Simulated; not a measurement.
# NaMo6: a trial structure relaxed, part 4 of 4

Aim: relax a trial structure of NaMo6 and see where it ends.

DFT PBE, scalar-relativistic, plane waves, PAW. Earlier steps stand in the parts before.

### Step 5. Variant: dispersion d3bjatm, occupations.method cold, occupations.width 0.15, mixing.algorithm anderson, mixing.beta 0.9, mixing.ndim 4

Input file input.yaml:

```yaml
crystal:
  lattice:
    - [6.0883031364, 0.0, 0.0]
    - [0.0, 6.0883031364, 0.0]
    - [0.0, 0.0, 6.0883031364]
  atoms:
    - { symbol: Na, position: [0.0, 0.0, 0.0] }
    - { symbol: Mo, position: [0.2021416667, 0.5, 0.5] }
    - { symbol: Mo, position: [0.5, 0.7978583333, 0.5] }
    - { symbol: Mo, position: [0.5, 0.2021416667, 0.5] }
    - { symbol: Mo, position: [0.7978583333, 0.5, 0.5] }
    - { symbol: Mo, position: [0.5, 0.5, 0.2021416667] }
    - { symbol: Mo, position: [0.5, 0.5, 0.7978583333] }
basis:
  ecutwfc: 420
kpoints:
  mp_grid: { grid: [6, 6, 6] }
hamiltonian:
  xc: pbe
  dispersion: d3bjatm
scf:
  occupations: { method: cold, width: 0.15 }
  mixing: { algorithm: anderson, beta: 0.9, ndim: 4 }
output:
  forces: true
  eigenvalues: true
  stress: true
```

Command:

```
> dft run input.yaml --threads 1 --pin off --max-ram 2048MiB --backend cpu --events-out ev --progress --plain --runs-dir out
```

The program printed (excerpt; [...] marks lines left out):

```text
Warning: RAYON_NUM_THREADS=1 ignored (pool sized by the plan → 1); use --threads N
[...]
Pseudopotentials: kind: paw
Pseudopotential: Na, paw, valence charge 9, recommended cutoff 420 eV (normal), Na.paw
Pseudopotential: Mo, paw, valence charge 14, recommended cutoff 420 eV (normal), Mo.paw
Functional definition: PBE
[...]
Crystal: 7 atoms, lattice volume = 225.678 Å³
Basis set: ecut = 420 eV, 4385 PW (Γ), exchange–correlation on 90×90×90 points (8 copies of the dense FFT grid, shifted against one another)
[...]
WARN: dispersion: an atom stands within reach of a switch of its C6 between two reference coordination numbers of its element: through that C6 alone, e_disp changes by 0.025 eV or more while the distances to its neighbours run over a stretch of 0.05 Å that contains this geometry (sites [...]
  atom   1  Na     0.00000000    -0.00000000     0.00000000
  atom   2  Mo    -0.02867654    -0.00000000     0.00000000
  atom   3  Mo    -0.00000000     0.02867654     0.00000000
  atom   4  Mo     0.00000000    -0.02867654     0.00000000
  atom   5  Mo     0.02867654     0.00000000     0.00000000
  atom   6  Mo     0.00000000     0.00000000    -0.02867654
  atom   7  Mo     0.00000000    -0.00000000     0.02867654
[...]
--- Stress (GPa, compression-positive) ---
       -0.934667       0.000000       0.000000
        0.000000      -0.934667       0.000000
        0.000000       0.000000      -0.934667
  P = ⅓ Tr σ = -0.9347 GPa (-9.347 kbar)
--- Band table (eV; the first three rows and the last of 20) ---
[...]
```

Run time: 16 s. Hardware: 1 thread of Intel Xeon Platinum 8259CL at 2.50GHz (Skylake/Cascade Lake), shared host; peak memory 0.59 GiB.

```
    run     ending                                           energy change  pressure (GPa)  gap (eV)  force (eV/Å)  cycles     time
 step 4  converged                                                       0             0.0      0.00          0.00       -  2.6 min
variant  converged  -415.2 meV/atom (σ→0) (offset of the dispersion model)            -0.9      0.00          0.03      10     16 s
```

Changing the dispersion term, smearing and mixing moves the energy by -415.2 meV/atom (σ→0 values), and the pressure goes from 0.0 to -0.9 GPa and the largest force goes from 0.00 to 0.03 eV/Å.

### Step 6. Results

What follows sums up all 4 parts. Changes of volume or cell count from the first structure of part 1.

| quantity | value |
| --- | --- |
| symmetry at the end (tolerance 0.05 Å) | space group Pm-3m (No. 221) |
| conventional cell | a = 6.088 Å, b = 6.088 Å, c = 6.088 Å, α = 90.00°, β = 90.00°, γ = 90.00° |
| volume | 32.24 Å³/atom |
| energy over the elements | +2.07 eV/atom |
| gap on the mesh | none (metal) |

The space group Pm-3m (No. 221) is kept, and the volume per atom grows by 86.0 % from the first guess. With a positive formation energy it can't be a ground state. No finished test with a distortion of lower symmetry is shown, so the end may be a saddle point.
